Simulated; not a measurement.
# MnNiO2 (P4/mmm): notebook

Runs on MnNiO2. Level: PBEsol. Tasks: phonons, elastic constants.

Everything below comes from runs of the program. Logs are shortened: lines on timing, memory, paths and dates and some standing lists are left out, and cuts for length are marked.

## (1) The crystal as given

Symmetry: P4/mmm, No. 123, tetragonal system. Conventional cell: a = 3.094 Å, b = 3.094 Å, c = 4.374 Å, α = 90.00°, β = 90.00°, γ = 90.00°. Ni (site symmetry 4/mmm) has 6 O at 2.19 Å as nearest neighbours. Mn (site symmetry 4/mmm) is surrounded by 6 O at 2.19 Å. O (site symmetry 4/mmm) is surrounded by 2 Ni at 2.19 Å and 4 Mn at 2.19 Å. O (site symmetry 4/mmm) is surrounded by 2 Mn at 2.19 Å and 4 Ni at 2.19 Å.

The cell comes from a database or a generator and needn't be the stable form of this composition.

## (2) Phonons, PBEsol, collinear spin, ferromagnetic start

The input, input.yaml:

```yaml
crystal:
  lattice:
    - [3.094437, 0.0, 0.0]
    - [0.0, 3.094437, 0.0]
    - [0.0, 0.0, 4.374087]
  atoms:
    - { symbol: Ni, position: [0.0, 0.0, 0.0], spin: 1.0 }
    - { symbol: Mn, position: [0.5, 0.5, 0.5], spin: 4.0 }
    - { symbol: O, position: [0.0, 0.0, 0.5] }
    - { symbol: O, position: [0.5, 0.5, 0.0] }
hamiltonian:
  xc: pbesol
  pseudopotentials: { kind: paw }
magnetization:
  spin_polarized: true
kpoints:
  mp_grid: { grid: [8, 8, 6] }
scf:
  occupations: { method: fermi_dirac, width: 0.05 }
phonons:
  method: dfpt
```

Potentials or basis: built-in PAW.

Launch:

```console
dft run input.yaml --threads 2 --pin off --max-ram 5632MiB --backend cpu --events-out ev --progress --plain --runs-dir out
```

The program printed:

```text
Warning: RAYON_NUM_THREADS=2 ignored (pool sized by the plan → 2); use --threads N
zone centre: on kpoints.mp_grid the ground state, and the responses unless they are solved on pairs of k-points, stand on 100 of the mesh's 384 k-points, reduced under 8 symmetry operations, with k and −k counted as one. Each operation leaves every solved displacement unchanged or reverses it
Engine: dft, x86_64-unknown-linux-gnu
Pseudopotentials: kind: paw
Pseudopotential: Ni, paw, valence charge 18, recommended cutoff 420 eV (normal), Ni.paw
Pseudopotential: Mn, paw, valence charge 15, recommended cutoff 420 eV (normal), Mn.paw
Pseudopotential: O, paw, valence charge 6, recommended cutoff 420 eV (normal), O.paw
Functional definition: PBEsol
  exchange = pbesol_x
  correlation = pbesol_c
Crystal: 4 atoms, lattice volume = 41.884 Å³
Basis set: ecut = 420 eV, 823 PW (Γ), exchange–correlation on 48×48×60 points (8 copies of the dense FFT grid, shifted against one another)
Bands: 30, of which v1, the nominal top of the filled ones, is band 23 counted from 1 (22 counted from 0)
Symmetry: 16 space group operations
Space group: P4/mmm (ITA 123), of the structure as read, at distance tolerance 3.5e-5 Å
Magnetic group: BNS 123.339 (UNI 999), of the structure as read, at distance tolerance 3.5e-5 Å
k-points: 60 of 384
Non-local potential: Ni, projectors of the file, l = 0: 3, l = 1: 2, l = 2: 3, l = 3: 1
Non-local potential: Mn, projectors of the file, l = 0: 3, l = 1: 2, l = 2: 3, l = 3: 1
Non-local potential: O, projectors of the file, l = 0: 2, l = 1: 2, l = 2: 1
PAW form: soft (Blöchl's): semilocal exchange-correlation on the pseudo side does not see the compensation charge
PAW frozen core: Ni, regenerated for the run's functional, and the local potential with it (the file was generated under x = pbe(κ = 0.804, μ = 0.2195149727645171), c = pbe(β = 0.06672455060314922))
PAW frozen core: Mn, regenerated for the run's functional, and the local potential with it (the file was generated under x = pbe(κ = 0.804, μ = 0.2195149727645171), c = pbe(β = 0.06672455060314922))
PAW frozen core: O, regenerated for the run's functional, and the local potential with it (the file was generated under x = pbe(κ = 0.804, μ = 0.2195149727645171), c = pbe(β = 0.06672455060314922))
PAW one-centre angular grid: Ni, 590 points (default); XC on 64 Gauss nodes
PAW one-centre angular grid: Mn, 590 points (default); XC on 64 Gauss nodes
PAW one-centre angular grid: O, 110 points (default); XC on 64 Gauss nodes
Initial density: superposition of atomic densities (chi_scale 0.1, normalization cell, long waves kept (reshape's long-wave potential 0.02 eV rms))
Starting moments: Σ|m| = 5 μB on 2 of 4 sites
Initial wavefunctions: pseudopotential atomic-orbital guess
Functional: x = pbesol(κ = 0.804, μ = 0.12345679012345678), c = pbesol(β = 0.046)
SCF 1 converged in 25 iterations: F = -10793.698285 eV  dr2 = 2.87e-8
a single point of the input's cell can leave the moments in the input for a lower state (scf.lower_state_search): this run first made a single point of its cell. This run's own SCFs start from the density of the state that the single point found, with the moments in the input. The single point stayed on the moments in the input.
k-points: 100 of 384 (irreducible under 8 space group operations)
Initial density: read from a saved state, or passed on in memory by an earlier SCF of this step, an earlier step, the calling program or the single point that the run made first
Stability of the state it starts from, as read at its close in the collinear treatment: not read negative (Ritz values of 1 − χ₀K, real part plus size of imaginary part, from 0.94 to 4.5, by its mixing steps under the symmetry group of the SCF that read it); its run was given moments
Starting moments: Σ|m| = 5 μB on 2 of 4 sites; this step starts from the density that it was given
iter 1 solved again at ethr=5.03e-9 eV; its pass at ethr=3.10e-3 eV (dr2=2.27e-6 eV) is discarded
SCF iter   1: F=—  HF=-10793.698285 eV  |F-HF|=—  |Δ(HF+E_count)|=         —  Δρ=9.30e-7 (↑7.04e-7 ↓9.30e-7)  dr2=1.94e-9  dr2_m=5.35e-11  M=6.238 μB ∫|m|=6.247 μB  β_m=0.65  ethr=5.03e-9  ⟨swp⟩=3.6  Hψ=38415  notcnv=0
preconditioner: auto → none  [metal: Δε(μ)=0.004 eV  Ē_g=10.267 eV  σ=0.050 eV  W_gap=0.02  n_scr=6 (ndim 8)  ℏωp=30.9 eV  f_vac=0.000  D(μ)=2.68/eV (n_scr^D=28)]
SCF iter   2: F=—  HF=-10793.698285 eV  |F-HF|=—  |Δ(HF+E_count)|=  2.40e-10  Δρ=1.88e-6 (↑1.79e-6 ↓1.88e-6)  dr2=3.20e-9  dr2_m=2.03e-10  M=6.238 μB ∫|m|=6.247 μB  β_m=0.30  ethr=4.30e-12  ⟨swp⟩=2.2  Hψ=10635  notcnv=0
SCF iter   3: F=—  HF=-10793.698285 eV  |F-HF|=—  |Δ(HF+E_count)|=  4.11e-10  Δρ=3.73e-7 (↑3.73e-7 ↓3.59e-7)  dr2=1.41e-10  dr2_m=6.42e-12  M=6.238 μB ∫|m|=6.247 μB  β_m=0.46  ethr=4.30e-12  ⟨swp⟩=2.2  Hψ=8696  notcnv=0
SCF iter   4: F=—  HF=-10793.698285 eV  |F-HF|=—  |Δ(HF+E_count)|=  3.82e-11  Δρ=2.63e-7 (↑1.24e-7 ↓2.63e-7)  dr2=3.19e-11  dr2_m=5.45e-12  M=6.238 μB ∫|m|=6.247 μB  β_m=0.52  ethr=1.00e-12  ⟨swp⟩=2.2  Hψ=7531  notcnv=0
SCF iter   5: F=—  HF=-10793.698285 eV  |F-HF|=—  |Δ(HF+E_count)|=  2.00e-11  Δρ=1.61e-7 (↑9.65e-8 ↓1.61e-7)  dr2=1.25e-11  dr2_m=3.81e-12  M=6.238 μB ∫|m|=6.247 μB  β_m=0.60  ethr=1.00e-12  ⟨swp⟩=1.0  Hψ=6000  notcnv=0
SCF iter   6: F=—  HF=-10793.698285 eV  |F-HF|=—  |Δ(HF+E_count)|=  1.64e-11  Δρ=1.05e-7 (↑4.44e-8 ↓1.05e-7)  dr2=3.49e-12  dr2_m=1.44e-12  M=6.238 μB ∫|m|=6.247 μB  β_m=0.80  ethr=1.00e-12  ⟨swp⟩=1.0  Hψ=6000  notcnv=0
SCF iter   7: F=—  HF=-10793.698285 eV  |F-HF|=—  |Δ(HF+E_count)|=  5.46e-12  Δρ=4.60e-8 (↑4.60e-8 ↓3.82e-8)  dr2=1.73e-12  dr2_m=2.56e-13  M=6.238 μB ∫|m|=6.247 μB  β_m=0.72  ethr=1.00e-12  ⟨swp⟩=1.0  Hψ=6000  notcnv=0
SCF iter   8: F=-10793.698285 eV  HF=-10793.698285 eV  |F-HF|=3.64e-12  |Δ(HF+E_count)|=    0.00e0  Δρ=5.13e-8 (↑2.51e-8 ↓5.13e-8)  dr2=1.25e-12  dr2_m=3.30e-13  M=6.238 μB ∫|m|=6.247 μB  ethr=1.00e-12  ⟨swp⟩=3.1  Hψ=21586  notcnv=0
SCF 2 converged in 8 iterations: F = -10793.698285 eV  dr2 = 1.25e-12
DFPT response loops at Γ: preconditioner auto → Kerker (q_TF=auto, 2.761 Å⁻¹) (partly filled bands, converged f_vac=0.000); β = 1.00, the filter's whole step (`scf.mixing.beta` (0.30) is not read by the response loops under this deck's `scf.mixing.preconditioner`; to damp them name `kerker` or `kerker_dos`, under which they read `scf.mixing.beta`, and type it under 1.00, their step now; both keys bind the ground state too); Broyden in place of MSR1
SCF converged after 8 iterations
Magnetization: 6.2375 μB (25.6188 up, 19.3812 down)
Absolute magnetization: 6.2468 μB (∫|ρ↑−ρ↓|, with the PAW one-centre terms)
Spin contamination: 0.0305 ħ² per cell (⟨S²⟩ above its minimum at these occupations)
Per-site moments (μB) at R_I (Å): [(1.4174990565380263, 0.9021554437500001), (3.8757298461937317, 0.9021554437500001), (0.20266743169151627, 0.9021554437500001), (0.2345166374249842, 0.9021554437500001)]
Free energy (F): -10793.698285 eV
Harris-Foulkes:  -10793.698285 eV  (|F-HF|=3.64e-12)
Internal energy: -10793.676760 eV  (E = F + TS)
E sigma→0 (E₀):  -10793.687522 eV
Entropy (-TS):   -0.021525 eV (-5.381 meV/atom)
Fermi energy:    12.888535 eV
--- Per-component energies (eV) ---
  E_band       = -614.924090
  E_kinetic    = 921.115092
  E_local      = -6444.614316  (includes V_loc(G=0)·N_el)
  E_nonlocal   = 997.833704
  E_hartree    = 2627.191687
  E_xc         = -335.732390
  E_vxc        = -431.751867  (∫ρ·V_xc dr)
  E_paw        = -3182.041265  (= ΣΔE_a)
  E_vpaw       = -911.895177  (= ΣTr[D̂ρ^β])
  E_aug_tail   = 0.005059  (compensation charges beyond the density's cutoff)
  E_ewald      = -5377.871846
  E_core_change = 0.437515  (= ΣΔE_core)
  E_smearing   = -0.021525  (= −TS)
  E_closure    = 0.000000  (closes the sum)
  Σ components = -10793.698285   (vs F -10793.698285, Δ=0.00e0)
--- Band table (eV; the first three rows and the last of 200) ---
  k-point 0 ↑: bands = ["-90.9203", "-68.6088", "-51.4699", "-51.4699", "-51.4531", "-37.4655", "-37.4655", "-37.4641", "-7.0650", "-5.9062", "6.1840", "8.4520", "8.4520", "8.9024", "9.6279", "9.6330", "9.6330", "9.9533", "9.9533", "10.0689", "10.1198", "10.2796", "10.4922", "10.9161", "11.1380", "11.1380", "13.0138", "18.0443", "21.6136", "23.7885"]
  k-point 1 ↑: bands = ["-90.9203", "-68.6088", "-51.4699", "-51.4699", "-51.4531", "-37.4655", "-37.4655", "-37.4643", "-6.9875", "-5.9542", "6.0958", "8.4469", "8.4469", "8.4932", "8.9363", "9.2506", "9.2506", "10.0881", "10.2410", "10.3597", "10.3597", "10.4721", "10.7048", "11.1385", "11.1767", "11.1767", "13.7374", "18.1130", "21.7376", "23.8990"]
  k-point 2 ↑: bands = ["-90.9203", "-68.6088", "-51.4699", "-51.4699", "-51.4532", "-37.4654", "-37.4654", "-37.4648", "-6.7943", "-6.0889", "6.0583", "7.2456", "8.4683", "8.4683", "8.8519", "8.8519", "9.0108", "10.1343", "10.1569", "10.4243", "10.7948", "10.7948", "10.9841", "11.2366", "11.2366", "11.4300", "15.2960", "17.9073", "22.5454", "24.2421"]
  k-point 99 ↓: bands = ["-89.1682", "-64.0302", "-49.7677", "-49.7559", "-49.7559", "-33.0098", "-33.0098", "-32.9852", "-5.7113", "-5.1616", "7.2316", "7.2316", "7.5072", "7.5072", "7.6980", "7.9962", "11.9005", "11.9005", "12.3098", "12.9083", "13.5051", "14.2181", "14.2181", "14.8962", "15.1984", "15.7022", "20.0378", "22.4935", "22.5714", "22.5714"]
--- Phonons (Γ-DFPT): 8 representative perturbations + reference, on 100 of 384 k-points (Σ response iterations 24) ---
  k mesh reduced under 8 symmetry operations, with k and −k counted as one. Each operation leaves every solved displacement unchanged or reverses it
  ASR residual: 8.771e-4 → 0.000e0 eV/Å²; symmetrization residual: 3.474e-6 eV/Å²
  ASR residual per site (eV/Å²): 8.77e-4 2.17e-4 4.26e-5 7.30e-5
  Γ frequencies (cm⁻¹): 0.00 0.00 0.00 99.81 99.81 157.32 223.54 223.54 229.06 288.02 288.02 337.67
  non-analytic LO–TO correction: not included (Born effective charges unavailable; polar crystals: no LO–TO splitting at Γ)
```

It took 35 s on 2 threads of AMD EPYC 9R45 (Zen 5), shared host; peak memory 1 GiB.

What came out:

```yaml
Free_energy: -10793.6983 eV
Band_gap_on_the_k_mesh: none (metal or under the smearing width)
Net_moment: 6.24 μB per cell
Absolute_moment: 6.25 μB per cell
Site_moments: Ni +1.42; Mn +3.88; O +0.20, +0.23 μB
Highest_phonon_frequency_at_Γ: 338 cm⁻¹
```

Levels at points of the mesh, in eV from the Fermi level:
Spin up:
```
              k point  band 23  band 24  band 25  band 26  band 27  band 28  band 29  band 30
   (0.00, 0.00, 0.00)    -2.40    -1.97    -1.75    -1.75     0.13     5.16     8.73    10.90
  (0.00, 0.00, -0.50)    -1.82    -1.64    -1.64    -1.36     3.73     4.24    11.62    11.66
  (0.00, -0.50, 0.00)    -1.51    -1.51    -0.24     0.41     5.34     5.60     9.05     9.42
 (0.00, -0.50, -0.50)    -0.20    -0.12     0.47     0.61     4.18     4.30     8.00     8.57
  (-0.50, 0.00, 0.00)    -1.51    -1.51    -0.24     0.41     5.34     5.60     9.05     9.42
 (-0.50, 0.00, -0.50)    -0.20    -0.12     0.47     0.61     4.18     4.30     8.00     8.57
 (-0.50, -0.50, 0.00)    -1.88    -1.77    -1.77    -1.57     4.59     5.75     8.71     8.71
(-0.50, -0.50, -0.50)    -1.91    -1.57    -1.41    -0.68     6.65     7.89     8.89     8.89
```
Spin down:
| k point | band 15 | band 16 | band 17 | band 18 | band 19 | band 20 | band 21 | band 22 | band 23 | band 24 |
| --- | --- | --- | --- | --- | --- | --- | --- | --- | --- | --- |
| (0.00, 0.00, 0.00) | -2.82 | -2.82 | -2.10 | -1.20 | -1.20 | -0.42 | -0.37 | -0.04 | 0.78 | 1.46 |
| (0.00, 0.00, -0.50) | -3.39 | -3.39 | -1.94 | -0.70 | -0.70 | -0.39 | -0.23 | 0.09 | 1.43 | 1.83 |
| (0.00, -0.50, 0.00) | -4.78 | -4.29 | -1.02 | -0.69 | -0.64 | -0.03 | 1.58 | 1.58 | 1.65 | 1.73 |
| (0.00, -0.50, -0.50) | -4.59 | -4.40 | -0.75 | -0.68 | -0.58 | 1.41 | 1.52 | 1.87 | 2.00 | 2.16 |
| (-0.50, 0.00, 0.00) | -4.78 | -4.29 | -1.02 | -0.69 | -0.64 | -0.03 | 1.58 | 1.58 | 1.65 | 1.73 |
| (-0.50, 0.00, -0.50) | -4.59 | -4.40 | -0.75 | -0.68 | -0.58 | 1.41 | 1.52 | 1.87 | 2.00 | 2.16 |
| (-0.50, -0.50, 0.00) | -3.97 | -3.85 | -2.00 | -2.00 | -0.58 | -0.20 | 0.00 | 1.17 | 1.17 | 1.84 |
| (-0.50, -0.50, -0.50) | -5.19 | -4.89 | -0.99 | -0.99 | -0.58 | 0.02 | 0.62 | 1.33 | 1.33 | 2.01 |

Phonon frequencies in cm⁻¹ (negative: imaginary):
| q point | frequencies |
| --- | --- |
| (0.000, 0.000, 0.000) | 0 0 0 100 100 157 224 224 229 288 288 338 |

Caveat: semilocal functionals often make such compounds metallic where correlation or magnetic order opens a gap, which also shifts bond lengths; only a ferromagnetic start was run, and an antiferromagnetic order may lie lower in energy; the PAW data sets come from PBE, with cores solved anew for the run's functional, which leaves a small shift of forces and pressure.

## (3) Elastic constants, PBEsol, collinear spin, ferromagnetic start

input.yaml, as its differences from that of step 2:

```diff
@@ -19,3 +19,7 @@
   occupations: { method: fermi_dirac, width: 0.05 }
-phonons:
-  method: dfpt
+output:
+  forces: true
+  stress: true
+elastic:
+  mode: relaxed_ion
+  stencil: two_point
```

Potentials or basis: built-in PAW.

Launch:

```console
dft run input.yaml --threads 2 --pin off --max-ram 5632MiB --backend cpu --events-out ev --progress --plain --runs-dir out
```

Run time: 24 s. Hardware: 2 threads of AMD EPYC 9R45 (Zen 5), shared host; peak memory 0.65 GiB.

It converged, with:

- Free energy: -10793.6983 eV
- Pressure: -15.1 GPa
- Band gap on the k mesh: none (metal or under the smearing width)
- Net moment: 6.24 μB per cell
- Absolute moment: 6.25 μB per cell
- Site moments: Ni +1.42; Mn +3.88; O +0.20, +0.23 μB
- Voigt bulk modulus: 108 GPa

Stress tensor (GPa, compression positive):
```
-14.25   0.00   0.00
  0.00 -14.25   0.00
  0.00   0.00 -16.84
```

Levels at points of the mesh, in eV from the Fermi level:
Spin up:
```
              k point  band 22  band 23  band 24  band 25  band 26  band 27  band 28  band 29  band 30
   (0.00, 0.00, 0.00)    -2.61    -2.40    -1.97    -1.75    -1.75     0.13     5.16     8.73    10.90
  (0.00, 0.00, -0.50)    -1.90    -1.82    -1.64    -1.64    -1.36     3.73     4.24    11.62    11.66
  (0.00, -0.50, 0.00)    -1.53    -1.51    -1.51    -0.24     0.41     5.34     5.60     9.05     9.42
 (0.00, -0.50, -0.50)    -1.53    -0.20    -0.12     0.47     0.61     4.18     4.30     8.00     8.57
 (-0.50, -0.50, 0.00)    -2.02    -1.88    -1.77    -1.77    -1.57     4.59     5.75     8.71     8.71
(-0.50, -0.50, -0.50)    -1.91    -1.91    -1.57    -1.41    -0.68     6.65     7.89     8.89     8.89
```
Spin down:
```
              k point  band 16  band 17  band 18  band 19  band 20  band 21  band 22  band 23
   (0.00, 0.00, 0.00)    -2.82    -2.10    -1.20    -1.20    -0.42    -0.37    -0.04     0.78
  (0.00, 0.00, -0.50)    -3.39    -1.94    -0.70    -0.70    -0.39    -0.23     0.09     1.43
  (0.00, -0.50, 0.00)    -4.29    -1.02    -0.69    -0.64    -0.03     1.58     1.58     1.65
 (0.00, -0.50, -0.50)    -4.40    -0.75    -0.68    -0.58     1.41     1.52     1.87     2.00
 (-0.50, -0.50, 0.00)    -3.85    -2.00    -2.00    -0.58    -0.20     0.00     1.17     1.17
(-0.50, -0.50, -0.50)    -4.89    -0.99    -0.99    -0.58     0.02     0.62     1.33     1.33
```

Elastic tensor in Voigt notation (GPa, in the Cartesian axes of the cell as first typed):
```
175  43 112   0   0   0
 43 175 112   0   0   0
109 109  98   0   0   0
  0   0   0  46   0   0
  0   0   0   0  46   0
  0   0   0   0   0 -13
```

Caveat: the cell is more than 3 GPa from zero pressure, which shifts response properties; the elastic tensor has a negative eigenvalue, so either the cell is unstable as it stands or the mesh is too thin; so large a pressure means that the cell lies far from this level's equilibrium, or that cutoff or potentials fall short; the pressure holds a Pulay correction of +0.7 GPa for the finite cutoff; semilocal functionals often make such compounds metallic where correlation or magnetic order opens a gap, which also shifts bond lengths; only a ferromagnetic start was run, and an antiferromagnetic order may lie lower in energy; the PAW data sets come from PBE, with cores solved anew for the run's functional, which leaves a small shift of forces and pressure.
